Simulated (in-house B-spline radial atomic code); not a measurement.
# Rn: RPA and G0W0 on different mean-field starts, part 2 of 2

G0W0 and RPA are one-shot methods. How much does the choice of start matter for Rn?

An in-house B-spline radial atomic code; all electrons, non-relativistic, point nucleus. Records are in hartree. Earlier steps stand in the parts before.

**12. Run with the CAM-B3LYP start**

Settings, as recorded:

```ini
Z = 86
electrons = 86.0
configuration = [Xe] 4f14 5d10 6s2 6p6
hamiltonian = nr
method = camb3lyp
lmax = 9
spin_polarised = False
box_radius = 40.0
intervals = 59
```

From the record:

```text
{
  "status": "converged",
  "energies [hartree]": {
    "mean_field": -21872.01558,
    "exx_total": -21866.73699,
    "exchange": -387.393546,
    "rpa": -7.1792414,
    "rpa_summed": -6.9738479,
    "direct_second_order": -8.1124172,
    "second_order_exchange": 1.9860887,
    "sosex": 1.8751621
  },
  "rpa_by_multipole [hartree]": [-1.29097, -2.36807, -1.23731, -0.870533, -0.513346, -0.332234, -0.191215, -0.102198, -0.0448045, -0.0168225, -0.00515996, -0.0010665, -0.000121013],
  "polarisability [bohr^3: independent particles, RPA]": [42.8119, 25.0715],
  "gap [hartree]": 0.3781598,
  "levels [hartree]": [
    {"name": "6p", "occ": 1, "e": -0.3784896, "sx": -0.6474592, "vxc": -0.6052291, "sc": -0.02098226, "z": 0.9179519, "qp": -0.4430581, "tail": -0.001356209}
  ]
}
```

It took 8.6 s on 1 thread, shared host.

Highest level 6p: -10.30 eV in the start, -12.06 eV after G0W0, weight 0.92.

**13. Run with the LC-ωPBE start**

The settings differ from step 12 so:

```diff
@@ -4,3 +4,3 @@
 hamiltonian = nr
-method = camb3lyp
+method = lc_wpbe
 lmax = 9
```

From the record:

```text
{
  "status": "converged",
  "energies [hartree]": {
    "mean_field": -21870.086,
    "exx_total": -21866.73028,
    "exchange": -387.3686705,
    "rpa": -7.178882,
    "rpa_summed": -6.9730992,
    "direct_second_order": -8.0972496,
    "second_order_exchange": 1.980294,
    "sosex": 1.8725745
  },
  "rpa_by_multipole [hartree]": [-1.29486, -2.36285, -1.23651, -0.86986, -0.513947, -0.332855, -0.191673, -0.102433, -0.0448974, -0.0168521, -0.00517054, -0.00106835, -0.000121134],
  "polarisability [bohr^3: independent particles, RPA]": [35.2293, 21.5289],
  "gap [hartree]": 0.4337857,
  "levels [hartree]": [
    {"name": "6p", "occ": 1, "e": -0.4304016, "sx": -0.6531638, "vxc": -0.666009, "sc": -0.02554121, "z": 0.9366735, "qp": -0.4444889, "tail": -0.001391366}
  ]
}
```

Run time: 8.9 s. Hardware: 1 thread, shared host.

Highest level 6p: -11.71 eV in the start, -12.10 eV after G0W0, weight 0.94.

**14. Run with the ωB97X start**

The settings differ from step 13 so:

```diff
@@ -4,3 +4,3 @@
 hamiltonian = nr
-method = lc_wpbe
+method = wb97x
 lmax = 9
```

From the record:

```text
{
  "status": "converged",
  "energies [hartree]": {
    "mean_field": -21871.77947,
    "exx_total": -21866.73971,
    "exchange": -387.4145438,
    "rpa": -7.1502327,
    "rpa_summed": -6.9448641,
    "direct_second_order": -8.0603498,
    "second_order_exchange": 1.9735541,
    "sosex": 1.8663166
  },
  "rpa_by_multipole [hartree]": [-1.28666, -2.35518, -1.23166, -0.866623, -0.511913, -0.331674, -0.191059, -0.102145, -0.0447821, -0.0168171, -0.00516009, -0.00106709, -0.000121034],
  "polarisability [bohr^3: independent particles, RPA]": [37.3591, 22.6373],
  "gap [hartree]": 0.4180875,
  "levels [hartree]": [
    {"name": "6p", "occ": 1, "e": -0.4140555, "sx": -0.6461998, "vxc": -0.6385121, "sc": -0.02398615, "z": 0.9328945, "qp": -0.4470969, "tail": -0.001367481}
  ]
}
```

Wall time 8.5 s (1 thread, shared host).

Highest level 6p: -11.27 eV in the start, -12.17 eV after G0W0, weight 0.93.

**15. Run with the PBEsol start**

The settings differ from step 14 so:

```diff
@@ -4,3 +4,3 @@
 hamiltonian = nr
-method = wb97x
+method = pbesol
 lmax = 9
```

From the record:

```text
{
  "status": "converged",
  "energies [hartree]": {
    "mean_field": -21865.75825,
    "exx_total": -21866.7163,
    "exchange": -387.3158466,
    "rpa": -7.3476941,
    "rpa_summed": -7.1411589,
    "direct_second_order": -8.3934167,
    "second_order_exchange": 2.0521013,
    "sosex": 1.923759
  },
  "rpa_by_multipole [hartree]": [-1.31977, -2.43376, -1.26943, -0.892811, -0.523237, -0.337282, -0.193315, -0.103102, -0.0451405, -0.0169294, -0.00518577, -0.00107049, -0.000121235],
  "polarisability [bohr^3: independent particles, RPA]": [60.5869, 30.8867],
  "gap [hartree]": 0.2741254,
  "levels [hartree]": [
    {"name": "6p", "occ": 1, "e": -0.2882613, "sx": -0.6476562, "vxc": -0.5182184, "sc": -0.009320889, "z": 0.8477042, "qp": -0.4283009, "tail": -0.001280868}
  ]
}
```

It took 7.1 s on 1 thread, shared host.

G0W0 moves 6p down by 3.81 eV, to -11.65 eV.

**16. Run with the BLYP start**

The settings differ from step 15 so:

```diff
@@ -4,3 +4,3 @@
 hamiltonian = nr
-method = pbesol
+method = b88,lyp
 lmax = 9
```

From the record:

```text
{
  "status": "converged",
  "energies [hartree]": {
    "mean_field": -21871.4745,
    "exx_total": -21866.71875,
    "exchange": -387.3503842,
    "rpa": -7.3464792,
    "rpa_summed": -7.1399984,
    "direct_second_order": -8.3921106,
    "second_order_exchange": 2.0517654,
    "sosex": 1.9234022
  },
  "rpa_by_multipole [hartree]": [-1.32013, -2.43362, -1.26908, -0.892311, -0.52297, -0.337149, -0.193245, -0.103065, -0.0451203, -0.0169247, -0.0051839, -0.00107042, -0.000121244],
  "polarisability [bohr^3: independent particles, RPA]": [63.3583, 32.4789],
  "gap [hartree]": 0.2605216,
  "levels [hartree]": [
    {"name": "6p", "occ": 1, "e": -0.2804261, "sx": -0.6442333, "vxc": -0.5029375, "sc": -0.005561255, "z": 0.8318138, "qp": -0.4285298, "tail": -0.001246691}
  ]
}
```

Run time: 7.1 s. Hardware: 1 thread, shared host.

The 6p level moves from -7.63 to -11.66 eV (weight 0.83).

**17. Run with the r2SCAN0 start**

The settings differ from step 16 so:

```diff
@@ -4,3 +4,3 @@
 hamiltonian = nr
-method = b88,lyp
+method = r2scan0
 lmax = 9
```

From the record:

```text
{
  "status": "converged",
  "energies [hartree]": {
    "mean_field": -21871.4584,
    "exx_total": -21866.75532,
    "exchange": -387.4439627,
    "rpa": -7.1536846,
    "rpa_summed": -6.9498976,
    "direct_second_order": -8.094257,
    "second_order_exchange": 1.9835499,
    "sosex": 1.8703064
  },
  "rpa_by_multipole [hartree]": [-1.2799, -2.36809, -1.23419, -0.868312, -0.510645, -0.33011, -0.18981, -0.101412, -0.0444453, -0.0166861, -0.00511961, -0.00105888, -0.00012032],
  "polarisability [bohr^3: independent particles, RPA]": [47.6448, 26.2237],
  "gap [hartree]": 0.3406981,
  "levels [hartree]": [
    {"name": "6p", "occ": 1, "e": -0.339208, "sx": -0.6465739, "vxc": -0.5663145, "sc": -0.01826564, "z": 0.903113, "qp": -0.4390399, "tail": -0.001306903}
  ]
}
```

It took 7.3 s on 1 thread, shared host.

Highest level 6p: -9.23 eV in the start, -11.95 eV after G0W0, weight 0.90.

**18. Run with the exchange-only LDA start**

The settings differ from step 17 so:

```diff
@@ -4,3 +4,3 @@
 hamiltonian = nr
-method = r2scan0
+method = lda,
 lmax = 9
```

From the record:

```text
{
  "status": "converged",
  "energies [hartree]": {
    "mean_field": -21852.32142,
    "exx_total": -21866.69807,
    "exchange": -387.1784805,
    "rpa": -7.3496401,
    "rpa_summed": -7.1433155,
    "direct_second_order": -8.3982165,
    "second_order_exchange": 2.0523065,
    "sosex": 1.9236498
  },
  "rpa_by_multipole [hartree]": [-1.32451, -2.43416, -1.26891, -0.891791, -0.522627, -0.336887, -0.193095, -0.102974, -0.0450803, -0.0169111, -0.00517938, -0.00106953, -0.000121139],
  "polarisability [bohr^3: independent particles, RPA]": [65.7016, 33.7328],
  "gap [hartree]": 0.2452332,
  "levels [hartree]": [
    {"name": "6p", "occ": 1, "e": -0.2501122, "sx": -0.6407777, "vxc": -0.4627833, "sc": 0.002789731, "z": 0.7896704, "qp": -0.4264915, "tail": -0.001174703}
  ]
}
```

Run time: 7.1 s. Hardware: 1 thread, shared host.

G0W0 moves 6p down by 4.80 eV, to -11.61 eV.

**19. Comparison**

| start | level | mean field (eV) | G0W0 (eV) | weight | RPA (hartree) | RPA+SOSEX (hartree) | α, direct RPA (bohr³) | time | miss (eV) |
| --- | --- | --- | --- | --- | --- | --- | --- | --- | --- |
| Hartree-Fock | 6p | -11.65 | -12.31 | 0.941 | -6.86084 | -5.06654 | 21.85 | 7.4 s | +1.56 |
| LDA (VWN5) | 6p | -7.98 | -11.66 | 0.851 | -7.35221 | -5.42798 | 31.10 | 7.2 s | +0.912 |
| PBE | 6p | -7.83 | -11.67 | 0.844 | -7.34472 | -5.42135 | 31.36 | 7.1 s | +0.920 |
| PBE0 | 6p | -9.03 | -11.88 | 0.893 | -7.21110 | -5.32416 | 27.52 | 7.1 s | +1.13 |
| r2SCAN | 6p | -8.15 | -11.81 | 0.875 | -7.25752 | -5.35967 | 28.50 | 7.1 s | +1.07 |
| HSE06 | 6p | -8.61 | -11.85 | 0.878 | -7.22390 | -5.33254 | 28.94 | 15 s | +1.10 |
| B3LYP | 6p | -8.75 | -11.87 | 0.882 | -7.23907 | -5.34504 | 29.03 | 7.3 s | +1.12 |
| SCAN | 6p | -8.14 | -11.76 | 0.875 | -7.25956 | -5.36197 | 28.47 | 7.3 s | +1.01 |
| TPSS | 6p | -7.94 | -11.73 | 0.852 | -7.32128 | -5.40457 | 30.36 | 7.2 s | +0.978 |
| BHandHLYP | 6p | -10.02 | -12.05 | 0.915 | -7.08833 | -5.23462 | 25.58 | 7.2 s | +1.30 |
| CAM-B3LYP | 6p | -10.30 | -12.06 | 0.918 | -7.17924 | -5.30408 | 25.07 | 8.6 s | +1.31 |
| LC-ωPBE | 6p | -11.71 | -12.10 | 0.937 | -7.17888 | -5.30631 | 21.53 | 8.9 s | +1.35 |
| ωB97X | 6p | -11.27 | -12.17 | 0.933 | -7.15023 | -5.28392 | 22.64 | 8.5 s | +1.42 |
| PBEsol | 6p | -7.84 | -11.65 | 0.848 | -7.34769 | -5.42394 | 30.89 | 7.1 s | +0.906 |
| BLYP | 6p | -7.63 | -11.66 | 0.832 | -7.34648 | -5.42308 | 32.48 | 7.1 s | +0.912 |
| r2SCAN0 | 6p | -9.23 | -11.95 | 0.903 | -7.15368 | -5.28338 | 26.22 | 7.3 s | +1.20 |
| exchange-only LDA | 6p | -6.81 | -11.61 | 0.790 | -7.34964 | -5.42599 | 33.73 | 7.1 s | +0.857 |

The miss is the G0W0 removal energy (the level with its sign changed) less the measured ionisation energy, 10.748 eV. Times are single runs on a shared host.

**20. Outcome**

This closing draws on all 2 parts.

```
                                       quantity                                                          value
highest level, mean field (range over the runs)                                             -11.71 to -6.81 eV
      highest level, G0W0 (range over the runs)                                            -12.31 to -11.61 eV
                         RPA correlation energy                                       -7.352 to -6.861 hartree
                                      RPA+SOSEX                                     -5.4280 to -5.0665 hartree
          measured ionisation energy (6p shell)  10.748 eV (NIST Atomic Spectra Database, ionization energies)
            G0W0 removal energy less that value                                             +0.857 to +1.56 eV
```

What this shows: Across the starts the mean-field level varies by 4.91 eV and the G0W0 level by 0.70 eV (14 % as much). Starts without exact exchange bind the level too weakly, through self-interaction, and G0W0 pulls it down by 3.6 to 4.8 eV. The RPA energy is largest in size on LDA (VWN5) and smallest on Hartree-Fock, 6.7 % apart; over the runs it loosely follows the gap of the start, as smaller excitation energies give more correlation. Against the measured ionisation energy, 10.748 eV, G0W0 is nearest on exchange-only LDA (+0.86 eV) and farthest on Hartree-Fock (+1.6 eV). Relativity is left out, and for this shell its effect can be as large as the miss, so the comparison tests the Hamiltonian as much as the method. Read as a removal energy, the bare PBE level is off by -2.92 eV (-27 %) and the nearest bare level, CAM-B3LYP's, by -0.449 eV. For so heavy an element the non-relativistic levels are a model, not the real atom's. The slowest run (HSE06, 15 s) took 2.1 times as long as the fastest (PBE, 7.1 s); their misses are +1.1 eV (HSE06) and +0.92 eV (PBE).
